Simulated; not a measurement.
# Au2S: one candidate structure, part 3 of 4

Where does Au2S go from the start given, rutile type (P4_2/mnm, No. 136)?

DFT PBE, scalar-relativistic, plane waves, PAW. The steps go on from the part before.

**4. Coarse relaxation (candidate A)**

The input, input.yaml:

```yaml
crystal:
  lattice:
    - [6.102021239, 0.0, 0.0]
    - [0.0, 6.102021239, 0.0]
    - [0.0, 0.0, 3.5228296132]
  atoms:
    - { symbol: S, position: [0.0, 0.0, 0.0] }
    - { symbol: S, position: [0.5, 0.5, 0.5] }
    - { symbol: Au, position: [0.2814105351, 0.2814105351, 0.0] }
    - { symbol: Au, position: [0.2185894649, 0.7814105351, 0.5] }
    - { symbol: Au, position: [0.7185894649, 0.7185894649, 0.0] }
    - { symbol: Au, position: [0.7814105351, 0.2185894649, 0.5] }
basis:
  ecutwfc: 420
kpoints:
  mp_grid: { grid: [4, 4, 6] }
hamiltonian:
  xc: pbe
scf:
  occupations: { method: gaussian, width: 0.1 }
  lower_state_search: "off"
output:
  forces: true
  stress: true
  eigenvalues: true
relax:
  adjacent_minimum: "off"
  f_tol: 0.04
  max_steps: 70
  cell: { stress_tol: 0.4 }
```

Run with:

```bash
> dft run input.yaml --threads 1 --pin off --max-ram 2560MiB --backend cpu --events-out ev --progress --plain --runs-dir out
```

Output:

```text
Warning: RAYON_NUM_THREADS=1 ignored (pool sized by the plan → 1); use --threads N
Engine: dft, aarch64-unknown-linux-gnu
Pseudopotentials: kind: paw
Pseudopotential: S, paw, valence charge 6, recommended cutoff 420 eV (normal), S.paw
Pseudopotential: Au, paw, valence charge 19, recommended cutoff 420 eV (normal), Au.paw
Functional definition: PBE
  parameter kappa = 0.804
  parameter beta = 0.06672455060314922
  exchange = pbe_x(kappa = kappa, mu = beta*pi^2/3)
  correlation = pbe_c(beta = beta)
Crystal: 6 atoms, lattice volume = 131.171 Å³
Basis set: ecut = 420 eV, 2559 PW (Γ), exchange–correlation on 90×90×48 points (8 copies of the dense FFT grid, shifted against one another)
Bands: 53, of which v1, the nominal top of the filled ones, is band 44 counted from 1 (43 counted from 0)
Symmetry: 16 space group operations
Space group: P42/mnm (ITA 136), of the structure as read, at distance tolerance 5.1e-5 Å
k-points: 24 of 96
Non-local potential: S, projectors of the file, l = 0: 2, l = 1: 2, l = 2: 2
Non-local potential: Au, projectors of the file, l = 0: 3, l = 1: 2, l = 2: 2, l = 3: 1
PAW form: soft (Blöchl's): semilocal exchange-correlation on the pseudo side does not see the compensation charge
PAW one-centre angular grid: S, 110 points (default); XC on 64 Gauss nodes
PAW one-centre angular grid: Au, 590 points (default); XC on 64 Gauss nodes
Initial density: superposition of atomic densities (neutral atoms: chi_scale 0, normalization atom), corrected by the library's trained network
Initial wavefunctions: pseudopotential atomic-orbital guess
Functional: x = pbe(κ = 0.804, μ = 0.2195149727645171), c = pbe(β = 0.06672455060314922)
SCF iter   1: F=—  HF=-54399.349074 eV  |F-HF|=—  |Δ(HF+E_count)|=         —  Δρ=2.94e-3  dr2=4.95e-3  ethr=1.77e-3  ⟨swp⟩=6.6  Hψ=4766  notcnv=0  defer=6
preconditioner: auto → LDOS  [metal: Δε(μ)=0.034 eV  Ē_g=8.476 eV  σ=0.100 eV  W_gap=0.19  n_scr=38 (ndim 8)  ℏωp=24.3 eV  f_vac=0.042  D(μ)=2.58/eV (n_scr^D=10)  β→1.0]
SCF iter   2: F=—  HF=-54399.351902 eV  |F-HF|=—  |Δ(HF+E_count)|=   2.83e-3  Δρ=8.57e-4  dr2=6.40e-4  ethr=5.63e-6  ⟨swp⟩=2.3  Hψ=2424  notcnv=0  defer=9
SCF iter   3: F=—  HF=-54399.351767 eV  |F-HF|=—  |Δ(HF+E_count)|=   1.35e-4  Δρ=3.79e-4  dr2=1.86e-4  ethr=7.28e-7  ⟨swp⟩=2.0  Hψ=2190  notcnv=0  defer=9
SCF iter   4: F=—  HF=-54399.351724 eV  |F-HF|=—  |Δ(HF+E_count)|=   4.36e-5  Δρ=6.34e-5  dr2=4.66e-6  ethr=2.12e-7  ⟨swp⟩=2.1  Hψ=1772  notcnv=0  defer=9
SCF iter   5: F=—  HF=-54399.351769 eV  |F-HF|=—  |Δ(HF+E_count)|=   4.57e-5  Δρ=1.10e-5  dr2=1.51e-7  ethr=5.30e-9  ⟨swp⟩=2.0  Hψ=1890  notcnv=0  defer=9
SCF iter   6: F=-54399.351769 eV  HF=-54399.351769 eV  |F-HF|=2.29e-9  |Δ(HF+E_count)|=   4.66e-8  Δρ=2.79e-6  dr2=9.51e-9  ethr=1.14e-10  ⟨swp⟩=9.1  Hψ=5103  notcnv=0
SCF 1 converged in 6 iterations: F = -54399.351769 eV  dr2 = 9.51e-9
relax step   1: F+E_penalty+E_count = -54399.35176948 eV  Δ(F+E_penalty+E_count) = +0.000e0 eV  max|allowed force component| = 5.095e-3 eV/Å  Δτ_max = 0.0000 Å  P = -0.134 GPa  Ω = 131.171 Å³  (6 SCF iters, dr2 threshold 1.00e-7 eV, accepted)
Crystal: 6 atoms, lattice volume = 130.495 Å³
Basis set: ecut = 420 eV, 2583 PW (Γ), exchange–correlation on 90×90×48 points (8 copies of the dense FFT grid, shifted against one another)
Initial density: handed on by an earlier stage of this run
Initial wavefunctions: those handed on with the density
iter 1 solved again at ethr=2.83e-6 eV; its pass at ethr=3.10e-3 eV (dr2=2.49e-3 eV) is discarded
SCF iter   1: F=—  HF=-54399.361569 eV  |F-HF|=—  |Δ(HF+E_count)|=         —  Δρ=1.40e-3  dr2=1.98e-3  ethr=2.83e-6  ⟨swp⟩=2.0  Hψ=5990  notcnv=0
preconditioner: auto → LDOS  [metal: Δε(μ)=0.021 eV  Ē_g=8.497 eV  σ=0.100 eV  W_gap=0.12  n_scr=38 (ndim 8)  ℏωp=24.3 eV  f_vac=0.041  D(μ)=2.54/eV (n_scr^D=10)  β→1.0]
SCF iter   2: F=—  HF=-54399.361304 eV  |F-HF|=—  |Δ(HF+E_count)|=   2.65e-4  Δρ=5.76e-4  dr2=3.96e-4  ethr=2.25e-6  ⟨swp⟩=2.0  Hψ=1939  notcnv=0
SCF iter   3: F=—  HF=-54399.361278 eV  |F-HF|=—  |Δ(HF+E_count)|=   2.52e-5  Δρ=2.82e-4  dr2=1.11e-4  ethr=4.50e-7  ⟨swp⟩=2.0  Hψ=2236  notcnv=0
SCF iter   4: F=—  HF=-54399.361248 eV  |F-HF|=—  |Δ(HF+E_count)|=   3.07e-5  Δρ=8.21e-5  dr2=1.04e-5  ethr=1.26e-7  ⟨swp⟩=2.1  Hψ=1760  notcnv=0
SCF iter   5: F=—  HF=-54399.361245 eV  |F-HF|=—  |Δ(HF+E_count)|=   2.92e-6  Δρ=2.07e-5  dr2=6.31e-7  ethr=1.18e-8  ⟨swp⟩=2.2  Hψ=1951  notcnv=0
SCF iter   6: F=-54399.361245 eV  HF=-54399.361245 eV  |F-HF|=5.68e-9  |Δ(HF+E_count)|=   1.80e-7  Δρ=3.17e-6  dr2=9.79e-9  ethr=6.82e-10  ⟨swp⟩=4.5  Hψ=4260  notcnv=0
SCF 2 converged in 6 iterations: F = -54399.361245 eV  dr2 = 9.79e-9
relax step   2: F+E_penalty+E_count = -54399.36124467 eV  Δ(F+E_penalty+E_count) = -9.475e-3 eV  max|allowed force component| = 3.815e-3 eV/Å  Δτ_max = 0.0121 Å  P = +0.029 GPa  Ω = 130.495 Å³  energy of the carried Pulay correction = +1.227e-4 eV  (6 SCF iters, dr2 threshold 6.00e-7 eV, accepted)
Crystal: 6 atoms, lattice volume = 129.250 Å³
Basis set: ecut = 420 eV, 2551 PW (Γ), exchange–correlation on 90×90×48 points (8 copies of the dense FFT grid, shifted against one another)
iter 1 solved again at ethr=2.10e-5 eV; its pass at ethr=3.10e-3 eV (dr2=1.84e-2 eV) is discarded
SCF iter   1: F=—  HF=-54399.369876 eV  |F-HF|=—  |Δ(HF+E_count)|=         —  Δρ=4.22e-3  dr2=1.86e-2  ethr=2.10e-5  ⟨swp⟩=2.0  Hψ=6111  notcnv=0
preconditioner: auto → LDOS  [metal: Δε(μ)=0.088 eV  Ē_g=8.519 eV  σ=0.100 eV  W_gap=0.47  n_scr=38 (ndim 8)  ℏωp=24.4 eV  f_vac=0.044  D(μ)=1.42/eV (n_scr^D=4)  β→1.0]
SCF iter   2: F=—  HF=-54399.366982 eV  |F-HF|=—  |Δ(HF+E_count)|=   2.89e-3  Δρ=1.34e-3  dr2=1.97e-3  ethr=2.10e-5  ⟨swp⟩=2.0  Hψ=1942  notcnv=0
SCF iter   3: F=—  HF=-54399.366628 eV  |F-HF|=—  |Δ(HF+E_count)|=   3.54e-4  Δρ=7.73e-4  dr2=8.30e-4  ethr=2.23e-6  ⟨swp⟩=2.0  Hψ=2236  notcnv=0
SCF iter   4: F=—  HF=-54399.366393 eV  |F-HF|=—  |Δ(HF+E_count)|=   2.34e-4  Δρ=2.03e-4  dr2=7.16e-5  ethr=9.44e-7  ⟨swp⟩=2.0  Hψ=1745  notcnv=0
SCF iter   5: F=—  HF=-54399.366446 eV  |F-HF|=—  |Δ(HF+E_count)|=   5.26e-5  Δρ=5.64e-5  dr2=4.24e-6  ethr=8.13e-8  ⟨swp⟩=2.0  Hψ=1896  notcnv=0
SCF iter   6: F=-54399.366445 eV  HF=-54399.366445 eV  |F-HF|=3.13e-8  |Δ(HF+E_count)|=   1.18e-6  Δρ=9.21e-6  dr2=6.56e-8  ethr=5.49e-10  ⟨swp⟩=3.5  Hψ=5218  notcnv=0
SCF 3 converged in 6 iterations: F = -54399.366445 eV  dr2 = 6.56e-8
relax step   3: F+E_penalty+E_count = -54399.36644481 eV  Δ(F+E_penalty+E_count) = -5.200e-3 eV  max|allowed force component| = 2.358e-2 eV/Å  Δτ_max = 0.0358 Å  P = +0.282 GPa  Ω = 129.250 Å³  energy of the carried Pulay correction = +3.236e-4 eV  (6 SCF iters, dr2 threshold 4.83e-7 eV, accepted)
Crystal: 6 atoms, lattice volume = 130.411 Å³
Basis set: ecut = 420 eV, 2567 PW (Γ), exchange–correlation on 90×90×48 points (8 copies of the dense FFT grid, shifted against one another)
iter 1 solved again at ethr=4.20e-6 eV; its pass at ethr=3.10e-3 eV (dr2=3.70e-3 eV) is discarded
SCF iter   1: F=—  HF=-54399.369463 eV  |F-HF|=—  |Δ(HF+E_count)|=         —  Δρ=1.85e-3  dr2=4.00e-3  ethr=4.20e-6  ⟨swp⟩=2.0  Hψ=6049  notcnv=0
preconditioner: auto → LDOS  [metal: Δε(μ)=0.042 eV  Ē_g=8.492 eV  σ=0.100 eV  W_gap=0.23  n_scr=38 (ndim 8)  ℏωp=24.3 eV  f_vac=0.045  D(μ)=2.06/eV (n_scr^D=8)  β→1.0]
SCF iter   2: F=—  HF=-54399.368772 eV  |F-HF|=—  |Δ(HF+E_count)|=   6.92e-4  Δρ=7.83e-4  dr2=6.16e-4  ethr=4.20e-6  ⟨swp⟩=2.0  Hψ=1907  notcnv=0
SCF iter   3: F=—  HF=-54399.368676 eV  |F-HF|=—  |Δ(HF+E_count)|=   9.54e-5  Δρ=4.57e-4  dr2=2.94e-4  ethr=7.00e-7  ⟨swp⟩=2.0  Hψ=2236  notcnv=0
SCF iter   4: F=—  HF=-54399.368690 eV  |F-HF|=—  |Δ(HF+E_count)|=   1.40e-5  Δρ=1.71e-4  dr2=4.49e-5  ethr=3.34e-7  ⟨swp⟩=2.7  Hψ=1906  notcnv=0
SCF iter   5: F=—  HF=-54399.368678 eV  |F-HF|=—  |Δ(HF+E_count)|=   1.23e-5  Δρ=4.01e-5  dr2=2.20e-6  ethr=5.10e-8  ⟨swp⟩=2.0  Hψ=1739  notcnv=0
SCF iter   6: F=-54399.368677 eV  HF=-54399.368677 eV  |F-HF|=1.77e-8  |Δ(HF+E_count)|=   5.78e-7  Δρ=4.56e-6  dr2=2.18e-8  ethr=6.82e-10  ⟨swp⟩=5.5  Hψ=4979  notcnv=0
SCF 4 converged in 6 iterations: F = -54399.368677 eV  dr2 = 2.18e-8
relax step   4: F+E_penalty+E_count = -54399.36867731 eV  Δ(F+E_penalty+E_count) = -2.232e-3 eV  max|allowed force component| = 2.042e-2 eV/Å  Δτ_max = 0.0165 Å  P = -0.245 GPa  Ω = 130.411 Å³  energy of the carried Pulay correction = +8.417e-5 eV  (6 SCF iters, dr2 threshold 6.00e-7 eV, accepted)
Initial wavefunctions: pseudopotential atomic-orbital guess (no wavefunctions were taken with the density)
iter 1 solved again at ethr=1.25e-7 eV; its pass at ethr=3.10e-3 eV (dr2=1.10e-4 eV) is discarded
SCF iter   1: F=—  HF=-54399.368003 eV  |F-HF|=—  |Δ(HF+E_count)|=         —  Δρ=1.74e-4  dr2=2.16e-6  ethr=1.25e-7  ⟨swp⟩=3.0  Hψ=7773  notcnv=0
preconditioner: auto → LDOS  [metal: Δε(μ)=0.057 eV  Ē_g=8.484 eV  σ=0.100 eV  W_gap=0.31  n_scr=38 (ndim 8)  ℏωp=24.3 eV  f_vac=0.045  D(μ)=1.98/eV (n_scr^D=8)  β→1.0]
SCF iter   2: F=—  HF=-54399.368563 eV  |F-HF|=—  |Δ(HF+E_count)|=   5.60e-4  Δρ=1.85e-5  dr2=3.33e-7  ethr=2.45e-9  ⟨swp⟩=2.0  Hψ=2137  notcnv=0
SCF iter   3: F=—  HF=-54399.368563 eV  |F-HF|=—  |Δ(HF+E_count)|=   1.63e-7  Δρ=1.07e-5  dr2=1.43e-7  ethr=3.79e-10  ⟨swp⟩=2.0  Hψ=2236  notcnv=0
SCF iter   4: F=—  HF=-54399.368563 eV  |F-HF|=—  |Δ(HF+E_count)|=   4.63e-8  Δρ=2.00e-6  dr2=4.61e-9  ethr=1.63e-10  ⟨swp⟩=2.0  Hψ=1777  notcnv=0
SCF iter   5: F=-54399.368563 eV  HF=-54399.368563 eV  |F-HF|=8.73e-11  |Δ(HF+E_count)|=   4.34e-9  Δρ=4.10e-7  dr2=1.80e-10  ethr=4.36e-12  ⟨swp⟩=5.5  Hψ=4589  notcnv=0
SCF 5 converged in 5 iterations: F = -54399.368563 eV  dr2 = 1.80e-10
relax step   5: F+E_penalty+E_count = -54399.36856297 eV  Δ(F+E_penalty+E_count) = +1.143e-4 eV  max|allowed force component| = 2.052e-2 eV/Å  Δτ_max = 0.0000 Å  P = -0.248 GPa  Ω = 130.411 Å³  stress off target by 3.29e-1 GPa  SCF on the basis re-selected at this cell (its energy is not comparable with the rows above)  (5 SCF iters)
basis re-selected at this cell: Δ(F+E_penalty+E_count) = +1.143e-4 eV, ΔP = -0.003 GPa vs the last step (what re-selecting the basis moved, of the pressure what is left beyond the Pulay correction that the steps carried, after the strain that the cell walked since its last selection, with what the two solves' SCF thresholds leave and, on support functions, any second-order correction that the steps lacked; it is no measure of the basis error at this ecutwfc). This SCF's stress stands 3.29e-1 GPa from its target on what of the cell is left free (relax.cell.stress_tol is 4.00e-1 GPa) and its largest allowed force component is 2.05e-2 eV/Å (relax.f_tol is 4.00e-2 eV/Å): within both
SCF converged after 5 iterations
Free energy (F): -54399.368563 eV
Harris-Foulkes:  -54399.368563 eV  (|F-HF|=8.73e-11)
Internal energy: -54399.358660 eV  (E = F + TS)
E sigma→0 (E₀):  -54399.363611 eV
Entropy (-TS):   -0.009903 eV (-1.651 meV/atom)
Fermi energy:    12.035167 eV
--- Per-component energies (eV) ---
  E_band       = -1393.586794
  E_kinetic    = 2632.089450
  E_local      = -10015.898924  (includes V_loc(G=0)·N_el)
  E_nonlocal   = 358.259042
  E_hartree    = 4181.420528
  E_xc         = -1101.228280
  E_vxc        = -1268.789861  (∫ρ·V_xc dr)
  E_paw        = -40030.796356  (= ΣΔE_a)
  E_vpaw       = -1462.091710  (= ΣTr[D̂ρ^β])
  E_aug_tail   = 0.005666  (compensation charges beyond the density's cutoff)
  E_ewald      = -10423.209786
  E_smearing   = -0.009903  (= −TS)
  E_closure    = -0.000000  (closes the sum)
  Σ components = -54399.368563   (vs F -54399.368563, Δ=0.00e0)
--- Forces (eV/Å), atoms counted from 1 ---
  atom   1  S      0.00000000    -0.00000000     0.00000000
  atom   2  S      0.00000000     0.00000000     0.00000000
  atom   3  Au    -0.02051837    -0.02051837     0.00000000
  atom   4  Au     0.02051837    -0.02051837     0.00000000
  atom   5  Au     0.02051837     0.02051837     0.00000000
  atom   6  Au    -0.02051837     0.02051837     0.00000000
  max |Σ_I F_I| component: 2.08e-17 eV/Å
--- Stress (GPa, compression-positive) ---
       -0.328895      -0.000000       0.000000
       -0.000000      -0.328895       0.000000
        0.000000       0.000000      -0.084769
  P = ⅓ Tr σ = -0.2475 GPa (-2.475 kbar)
--- Band table (eV; the first three rows and the last of 24) ---
  k-point 0: bands = ["-93.0172", "-93.0169", "-93.0169", "-93.0167", "-44.6516", "-44.6432", "-44.6432", "-44.6372", "-44.4414", "-44.4386", "-44.4386", "-44.4359", "-44.3911", "-44.3849", "-44.3849", "-44.3791", "-2.8123", "-2.0157", "4.5781", "4.5781", "6.2712", "6.2712", "6.4203", "7.0890", "7.2895", "7.6376", "8.1378", "8.1378", "8.1461", "8.1545", "8.2326", "8.3778", "8.3778", "8.5287", "9.0849", "9.0999", "9.0999", "9.3255", "9.3382", "9.3382", "10.0121", "10.0121", "10.6523", "11.1333", "11.7518", "12.5745", "13.1211", "16.6741", "16.6741", "17.9657", "18.1297", "18.5159", "18.5159"]
  k-point 1: bands = ["-93.0171", "-93.0169", "-93.0169", "-93.0167", "-44.6503", "-44.6429", "-44.6429", "-44.6378", "-44.4450", "-44.4426", "-44.4426", "-44.4404", "-44.3900", "-44.3846", "-44.3846", "-44.3796", "-2.6264", "-1.9251", "4.8335", "4.8335", "5.9870", "6.2583", "6.2583", "6.9877", "7.3941", "7.7308", "7.8685", "7.8685", "7.9150", "8.3484", "8.4205", "8.4918", "8.4918", "8.6474", "8.7564", "8.7564", "8.7734", "9.1304", "9.9446", "9.9446", "10.0349", "10.2044", "10.2044", "11.0024", "12.5894", "12.7409", "13.0346", "16.3706", "16.3706", "17.8187", "17.8187", "19.2750", "19.3024"]
  k-point 2: bands = ["-93.0168", "-93.0167", "-93.0167", "-93.0166", "-44.6470", "-44.6421", "-44.6421", "-44.6398", "-44.4521", "-44.4506", "-44.4506", "-44.4494", "-44.3872", "-44.3841", "-44.3841", "-44.3813", "-2.1807", "-1.7595", "5.2621", "5.3788", "5.3788", "5.8175", "6.0762", "6.0762", "7.7969", "7.7969", "7.9061", "8.0072", "8.2329", "8.3065", "8.3695", "8.5346", "8.5346", "8.8144", "8.8144", "8.8808", "8.9243", "8.9724", "9.6399", "10.0395", "10.0395", "10.2106", "11.0935", "11.0935", "13.0113", "13.8077", "14.3851", "14.6933", "14.6933", "17.1278", "17.1278", "17.1925", "19.1623"]
  k-point 23: bands = ["-93.0167", "-93.0167", "-93.0167", "-93.0167", "-44.6432", "-44.6432", "-44.6418", "-44.6418", "-44.4550", "-44.4550", "-44.4547", "-44.4547", "-44.3838", "-44.3838", "-44.3837", "-44.3837", "-1.8044", "-1.8044", "5.2727", "5.2727", "5.6190", "5.6190", "5.7086", "5.7086", "7.6449", "7.6449", "7.8879", "7.8879", "8.2193", "8.2193", "8.7552", "8.7552", "9.1547", "9.1547", "9.1784", "9.1784", "9.2743", "9.2743", "9.7755", "9.7755", "10.2855", "10.2855", "10.7513", "10.7513", "13.2086", "13.2086", "14.9204", "14.9204", "15.7572", "15.7572", "15.8547", "15.8547", "18.8624"]
--- Relaxed structure (4 steps of the walk, 4 accepted, 1 SCFs on fresh bases) ---
  F+E_penalty+E_count = -54399.36856297 eV   max|allowed force component| = 2.052e-2 eV/Å   (the final SCF, on the basis selected at the relaxed cell)
  cell:  # Å, volume = 130.4111 Å³
    - [6.219821967354078, 2.4286064469126842e-33, 0.0]
    - [2.4286064469126842e-33, 6.219821967354076, 0.0]
    - [0.0, 0.0, 3.3709985733363195]
  atoms:
    - { symbol: S, position: [-9.4762233038982e-20, 7.890540973857942e-36, 0.0] }
    - { symbol: S, position: [0.5, 0.5, 0.49999999999999994] }
    - { symbol: Au, position: [0.2777674378481397, 0.2777674378481397, 0.0] }
    - { symbol: Au, position: [0.22223256215186027, 0.7777674378481397, 0.49999999999999994] }
    - { symbol: Au, position: [0.7222325621518602, 0.7222325621518603, 0.0] }
    - { symbol: Au, position: [0.7777674378481396, 0.22223256215186032, 0.49999999999999994] }
```

It took 40 s on 1 thread of Arm Neoverse V2, shared host; peak memory 0.44 GiB.

The steps of the relaxation:

```
step  energy from step 1 (eV/cell)  largest force component (eV/Å)  pressure (GPa)  volume (Å³)
   1                        0.0000                          0.0051           -0.13       131.17
   2                       -0.0095                          0.0038            0.03       130.49
   3                       -0.0147                          0.0236            0.28       129.25
   4                       -0.0169                          0.0204           -0.25       130.41
   5                       -0.0168                          0.0205           -0.25       130.41
```

Step 1 is the start. Step 5 repeats the geometry before it on a plane-wave basis chosen anew for that cell, so its energy need not be comparable with the rows above.

|  | before | after | change |
| --- | --- | --- | --- |
| a (Å) | 6.102 | 6.220 | +1.9 % |
| b (Å) | 6.102 | 6.220 | +1.9 % |
| c (Å) | 3.523 | 3.371 | -4.3 % |
| volume (Å³/atom) | 21.86 | 21.74 | -0.6 % |
| shortest distance (Å) | 2.428 | 2.443 | +0.6 % |
| space group (0.01 Å) | P4_2/mnm | P4_2/mnm | same |

Forces and stress were held to the start's 16 operations: a distortion of lower symmetry was not tested.

(Part 3 of 4 ends here.)
